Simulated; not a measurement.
# C₂H₇OSi radical: a spread of methods and bases

How do the results and run time of C₂H₇OSi radical respond when the settings are drawn wide?

Method: the settings change from run to run; program: unnamed code, Gaussian basis.

**1. The geometry**

The structure was relaxed beforehand with PBE0-D4 in a triple-zeta def2 set.

SMILES `CO[SiH]C`, 11 atoms, charge 0, spin multiplicity 2.

Atoms are counted from 1 here; the program's logs count them from 0.

Bond lengths: C1–O2 1.407 Å, C1–H5 1.092 Å, C1–H6 1.097 Å, C1–H7 1.095 Å, O2–Si3 1.650 Å, Si3–C4 1.866 Å, Si3–H8 1.503 Å, C4–H9 1.092 Å, C4–H10 1.092 Å, C4–H11 1.094 Å. Angles: O2–C1–H5 108.3°, O2–C1–H6 111.7°, O2–C1–H7 111.2°, H5–C1–H6 108.5°, H5–C1–H7 108.5°, H6–C1–H7 108.5°, C1–O2–Si3 123.7°, O2–Si3–C4 106.7°, O2–Si3–H8 108.7°, C4–Si3–H8 111.7°, Si3–C4–H9 110.3°, Si3–C4–H10 110.9°, Si3–C4–H11 110.2°, H9–C4–H10 108.4°, H9–C4–H11 108.6°, H10–C4–H11 108.5°.

**2. B3LYP/6-31++G****

Options: D3(BJ) dispersion.

Contents of in.yaml:

```yaml
crystal:
  periodic: [false, false, false]
  atoms:
    - {symbol: C, position_ang: [-1.058393, 1.696389, -0.565623]}
    - {symbol: O, position_ang: [-0.749504, 0.425763, -0.045688]}
    - {symbol: Si, position_ang: [0.584334, -0.441842, -0.481620]}
    - {symbol: C, position_ang: [0.717438, -1.862958, 0.719791]}
    - {symbol: H, position_ang: [-1.838285, 2.140360, 0.055951]}
    - {symbol: H, position_ang: [-0.185959, 2.360638, -0.556659]}
    - {symbol: H, position_ang: [-1.431171, 1.624707, -1.592957]}
    - {symbol: H, position_ang: [1.786456, 0.457317, -0.413177]}
    - {symbol: H, position_ang: [1.607563, -2.458495, 0.504539]}
    - {symbol: H, position_ang: [-0.156396, -2.513566, 0.652013]}
    - {symbol: H, position_ang: [0.789317, -1.485214, 1.744030]}
basis:
  gaussian: {orbitals: "6-31++G**"}
magnetization: {spin_polarized: true, initial_magnetization: 1}
hamiltonian: {xc: {name: B3LYP}, dispersion: d3bj}
output: {forces: true}
```

Command:

```
> dft run in.yaml --threads 4 --pin off --events-out ev --progress --plain --max-ram 10444MiB
```

Log, shortened:

```text
Functional definition: B3LYP
  name "B3LYP"
  cite "Stephens, Devlin, Chabalowski & Frisch, J. Phys. Chem. 98, 11623 (1994) doi:10.1021/j100096a001"
  cite "Becke, Phys. Rev. A 38, 3098 (1988) doi:10.1103/PhysRevA.38.3098"
  cite "Lee, Yang & Parr, Phys. Rev. B 37, 785 (1988) doi:10.1103/PhysRevB.37.785"
  cite "Vosko, Wilk & Nusair, Can. J. Phys. 58, 1200 (1980) doi:10.1139/p80-159"
[...]
1094 factors; integrals over basis functions are off by at most 1.2e-3 eV
[...]
mean field -12113.01307059 eV, -445.1450198490 hartree, gradient 4.1e-5 eV, S^2 0.751294; 0 other end points of the search recorded, 0 dependent functions left out
[...]
reference -12113.01342715 eV, -445.1450329522 hartree; 21, 20 occupied and 101, 102 virtual orbitals, 1094 factors
Total energy: -12113.36246685 eV, -445.1578599248 hartree
Atom 0 at    -1.058393     1.696389    -0.565623 Å, force    -0.152938     0.420745    -0.118810 eV/Å
Atom 1 at    -0.749504     0.425763    -0.045688 Å, force    -0.463156     0.007823     0.332984 eV/Å
Atom 2 at     0.584334    -0.441842    -0.481620 Å, force     0.580527    -0.262175    -0.410775 eV/Å
Atom 3 at     0.717438    -1.862958     0.719791 Å, force     0.024240    -0.150843     0.107813 eV/Å
Atom 4 at    -1.838285     2.140360     0.055951 Å, force    -0.049772     0.025154     0.037692 eV/Å
Atom 5 at    -0.185959     2.360638    -0.556659 Å, force     0.063215     0.047933     0.005782 eV/Å
Atom 6 at    -1.431171     1.624707    -1.592957 Å, force    -0.029660    -0.016350    -0.073411 eV/Å
Atom 7 at     1.786456     0.457317    -0.413177 Å, force     0.018760     0.029803     0.012172 eV/Å
Atom 8 at     1.607563    -2.458495     0.504539 Å, force     0.068005    -0.064077     0.001801 eV/Å
Atom 9 at    -0.156396    -2.513566     0.652013 Å, force    -0.061319    -0.055765     0.011088 eV/Å
Atom 10 at     0.789317    -1.485214     1.744030 Å, force     0.002096     0.017752     0.093664 eV/Å
Dipole moment:     0.021872     0.099729    -0.020479 e Å
```

Wall time 1.1 s (4 threads of AMD EPYC 9R45, shared host).

Largest force 0.758 eV/Å, dipole 0.50 D, ⟨S²⟩ 0.751.

**3. BHLYP/def2-SVP**

This run has restricted open-shell orbitals, density fitting with cc-pVTZ-jkfit.

Changes to in.yaml since step 2:

```diff
@@ -15,5 +15,5 @@
 basis:
-  gaussian: {orbitals: "6-31++G**"}
-magnetization: {spin_polarized: true, initial_magnetization: 1}
-hamiltonian: {xc: {name: B3LYP}, dispersion: d3bj}
+  gaussian: {orbitals: def2-SVP, fitting: {mean_field: cc-pVTZ-jkfit}}
+magnetization: {spin_polarized: false, initial_magnetization: 1}
+hamiltonian: {xc: {name: BHLYP}}
 output: {forces: true}
```

The command is unchanged.

Log, shortened:

```text
Functional definition: BHLYP
  name "BHLYP"
  cite "Becke, J. Chem. Phys. 98, 1372 (1993) doi:10.1063/1.464304"
  cite "Becke, Phys. Rev. A 38, 3098 (1988) doi:10.1103/PhysRevA.38.3098"
  cite "Lee, Yang & Parr, Phys. Rev. B 37, 785 (1988) doi:10.1103/PhysRevB.37.785"
[...]
568 factors; integrals over basis functions are off by at most 1.2e-1 eV
[...]
mean field -12104.20700616 eV, -444.8214029503 hartree, gradient 6.3e-5 eV, S^2 0.750000; 0 other end points of the search recorded, 0 dependent functions left out
[...]
reference -12104.20717948 eV, -444.8214093197 hartree; 21, 20 occupied and 74, 75 virtual orbitals, 568 factors
Total energy: -12104.20717948 eV, -444.8214093197 hartree
Atom 0 at    -1.058393     1.696389    -0.565623 Å, force    -0.019177    -0.382917     0.225590 eV/Å
Atom 1 at    -0.749504     0.425763    -0.045688 Å, force    -0.254550     0.589855    -0.160970 eV/Å
Atom 2 at     0.584334    -0.441842    -0.481620 Å, force     0.324229    -0.110016    -0.045904 eV/Å
Atom 3 at     0.717438    -1.862958     0.719791 Å, force     0.068826    -0.054346    -0.019654 eV/Å
Atom 4 at    -1.838285     2.140360     0.055951 Å, force    -0.013312     0.045863    -0.023403 eV/Å
Atom 5 at    -0.185959     2.360638    -0.556659 Å, force    -0.006194     0.025287    -0.004671 eV/Å
Atom 6 at    -1.431171     1.624707    -1.592957 Å, force    -0.012845     0.028690    -0.019235 eV/Å
Atom 7 at     1.786456     0.457317    -0.413177 Å, force    -0.073717    -0.087828    -0.007024 eV/Å
Atom 8 at     1.607563    -2.458495     0.504539 Å, force     0.030542    -0.043068     0.016968 eV/Å
Atom 9 at    -0.156396    -2.513566     0.652013 Å, force    -0.036558    -0.024191     0.009422 eV/Å
Atom 10 at     0.789317    -1.485214     1.744030 Å, force    -0.007243     0.012670     0.028881 eV/Å
Dipole moment:     0.021521     0.085338    -0.055350 e Å
```

Wall time 0.5 s (4 threads of AMD EPYC 9R45, shared host).

Largest force 0.662 eV/Å, dipole 0.50 D.

**4. SPW92/x2c-TZVPPall**

Options: coordinates scaled by 0.96.

Contents of in.yaml:

```yaml
crystal:
  periodic: [false, false, false]
  atoms:
    - {symbol: C, position_ang: [-1.016057, 1.628534, -0.542998]}
    - {symbol: O, position_ang: [-0.719524, 0.408732, -0.043861]}
    - {symbol: Si, position_ang: [0.560960, -0.424168, -0.462355]}
    - {symbol: C, position_ang: [0.688740, -1.788440, 0.690999]}
    - {symbol: H, position_ang: [-1.764753, 2.054746, 0.053713]}
    - {symbol: H, position_ang: [-0.178520, 2.266213, -0.534392]}
    - {symbol: H, position_ang: [-1.373924, 1.559718, -1.529239]}
    - {symbol: H, position_ang: [1.714998, 0.439025, -0.396650]}
    - {symbol: H, position_ang: [1.543261, -2.360155, 0.484358]}
    - {symbol: H, position_ang: [-0.150140, -2.413024, 0.625932]}
    - {symbol: H, position_ang: [0.757744, -1.425806, 1.674269]}
basis:
  gaussian: {orbitals: x2c-TZVPPall}
magnetization: {spin_polarized: true, initial_magnetization: 1}
hamiltonian: {xc: {name: SPW92}}
output: {forces: true}
```

Launched as before.

Log, shortened:

```text
Functional definition: SPW92
  name "SPW92"
  cite "Dirac, Proc. Camb. Phil. Soc. 26, 376 (1930) doi:10.1017/S0305004100016108"
  cite "Slater, Phys. Rev. 81, 385 (1951) doi:10.1103/PhysRev.81.385"
  cite "Perdew & Wang, Phys. Rev. B 45, 13244 (1992) doi:10.1103/PhysRevB.45.13244"
[...]
1226 factors; their error is unknown
[...]
mean field -12065.18088252 eV, -443.3872193594 hartree, gradient 7.9e-6 eV, S^2 0.750969; 0 other end points of the search recorded, 0 dependent functions left out
[...]
reference -12065.18092303 eV, -443.3872208480 hartree; 21, 20 occupied and 212, 213 virtual orbitals, 1226 factors
Total energy: -12065.18092303 eV, -443.3872208480 hartree
Relativity: scalar
Atom 0 at    -1.016057     1.628534    -0.542998 Å, force    -0.114567    -0.036414     0.094877 eV/Å
Atom 1 at    -0.719524     0.408732    -0.043861 Å, force    -1.155108    -0.788002     1.246872 eV/Å
Atom 2 at     0.560960    -0.424168    -0.462355 Å, force     0.718672    -1.110871    -1.361827 eV/Å
Atom 3 at     0.688740    -1.788440     0.690999 Å, force    -0.021884     0.480933    -0.489484 eV/Å
Atom 4 at    -1.764753     2.054746     0.053713 Å, force    -1.443703     0.963734     1.045132 eV/Å
Atom 5 at    -0.178520     2.266213    -0.534392 Å, force     1.548256     1.273993    -0.024953 eV/Å
Atom 6 at    -1.373924     1.559718    -1.529239 Å, force    -0.690615    -0.025303    -1.870960 eV/Å
Atom 7 at     1.714998     0.439025    -0.396650 Å, force     1.016175     0.813370     0.032283 eV/Å
Atom 8 at     1.543261    -2.360155     0.484358 Å, force     1.550687    -1.068572    -0.360805 eV/Å
Atom 9 at    -0.150140    -2.413024     0.625932 Å, force    -1.531598    -1.170759    -0.108839 eV/Å
Atom 10 at     0.757744    -1.425806     1.674269 Å, force     0.123685     0.667892     1.797705 eV/Å
Dipole moment:    -0.027248     0.071381     0.067085 e Å
```

It took 0.8 s on 4 threads of AMD EPYC 9R45, shared host.

Largest force 2.026 eV/Å, dipole 0.49 D, ⟨S²⟩ 0.751.

**5. wB97X-V/STO-3G**

Set apart from the defaults: multiplicity 4, atoms shaken by 0.03 Å.

Contents of in.yaml:

```yaml
crystal:
  periodic: [false, false, false]
  atoms:
    - {symbol: C, position_ang: [-1.015683, 1.687075, -0.549125]}
    - {symbol: O, position_ang: [-0.700031, 0.439198, -0.080833]}
    - {symbol: Si, position_ang: [0.604567, -0.398456, -0.477633]}
    - {symbol: C, position_ang: [0.718014, -1.910764, 0.736497]}
    - {symbol: H, position_ang: [-1.840994, 2.128957, 0.039030]}
    - {symbol: H, position_ang: [-0.175577, 2.384776, -0.515284]}
    - {symbol: H, position_ang: [-1.422614, 1.659523, -1.596768]}
    - {symbol: H, position_ang: [1.811266, 0.503164, -0.403342]}
    - {symbol: H, position_ang: [1.581926, -2.466951, 0.529659]}
    - {symbol: H, position_ang: [-0.193038, -2.466111, 0.670240]}
    - {symbol: H, position_ang: [0.754150, -1.484237, 1.722203]}
basis:
  gaussian: {orbitals: STO-3G}
magnetization: {spin_polarized: true, initial_magnetization: 3}
hamiltonian: {xc: {name: wB97X-V}}
```

The command is unchanged.

Log, shortened:

```text
Functional definition: wB97X-V
  name "wB97X-V"
  cite "Mardirossian & Head-Gordon, Phys. Chem. Chem. Phys. 16, 9904 (2014) doi:10.1039/C3CP54374A"
  cite "Becke, J. Chem. Phys. 107, 8554 (1997) doi:10.1063/1.475007"
  cite "Vydrov & Van Voorhis, J. Chem. Phys. 133, 244103 (2010) doi:10.1063/1.3521275"
[...]
      + integral(e_c_pw_opposite_spin*poly(b97_u_opposite, cos0, cos1)) + vv10(b, c)
406 factors; integrals over basis functions are off by at most 3.0e-5 eV
173 factors; integrals over basis functions are off by at most 2.0e-6 eV
[...]
mean field -11953.53357292 eV, -439.2842564087 hartree, gradient 2.2e-5 eV, S^2 3.751214; 2 other end points of the search recorded, 0 dependent functions left out
reference -11953.53357181 eV, -439.2842563679 hartree; 22, 19 occupied and 9, 12 virtual orbitals, 406 factors
Total energy: -11953.53357181 eV, -439.2842563679 hartree
```

It took 1.1 s on 4 threads of AMD EPYC 9R45, shared host.

⟨S²⟩ 3.751.

**6. revPBE0/6-31G**

Options: restricted open-shell orbitals, coordinates scaled by 1.25, a point charge of 1.00 e beside it.

Contents of in.yaml:

```yaml
crystal:
  periodic: [false, false, false]
  atoms:
    - {symbol: C, position_ang: [-1.322992, 2.120487, -0.707029]}
    - {symbol: O, position_ang: [-0.936881, 0.532204, -0.057110]}
    - {symbol: Si, position_ang: [0.730417, -0.552302, -0.602024]}
    - {symbol: C, position_ang: [0.896797, -2.328698, 0.899738]}
    - {symbol: H, position_ang: [-2.297856, 2.675450, 0.069938]}
    - {symbol: H, position_ang: [-0.232449, 2.950798, -0.695823]}
    - {symbol: H, position_ang: [-1.788963, 2.030883, -1.991196]}
    - {symbol: H, position_ang: [2.233070, 0.571647, -0.516471]}
    - {symbol: H, position_ang: [2.009454, -3.073119, 0.630674]}
    - {symbol: H, position_ang: [-0.195495, -3.141958, 0.815016]}
    - {symbol: H, position_ang: [0.986646, -1.856518, 2.180038]}
basis:
  gaussian: {orbitals: 6-31G, point_charges: [{charge: 1.00, position_ang: [6.766, 0.398, 0.460]}]}
magnetization: {spin_polarized: false, initial_magnetization: 1}
hamiltonian: {xc: {name: revPBE0}}
```

Launched as before.

Log, shortened:

```text
Functional definition: revPBE0
  name "revPBE0"
  cite "Zhang & Yang, Phys. Rev. Lett. 80, 890 (1998) doi:10.1103/PhysRevLett.80.890"
  cite "Adamo & Barone, J. Chem. Phys. 110, 6158 (1999) doi:10.1063/1.478522"
  cite "Perdew, Burke & Ernzerhof, Phys. Rev. Lett. 77, 3865 (1996) doi:10.1103/PhysRevLett.77.3865"
[...]
693 factors; integrals over basis functions are off by at most 2.7e-4 eV
[...]
mean field -12098.48128115 eV, -444.6109864370 hartree, gradient 1.7e-5 eV, S^2 0.750000; 0 other end points of the search recorded, 0 dependent functions left out
reference -12098.48131167 eV, -444.6109875587 hartree; 21, 20 occupied and 33, 34 virtual orbitals, 693 factors
Total energy: -12098.48131167 eV, -444.6109875587 hartree
```

It took 0.35 s on 4 threads of AMD EPYC 9R45, shared host.

[end of part 1 of 2]
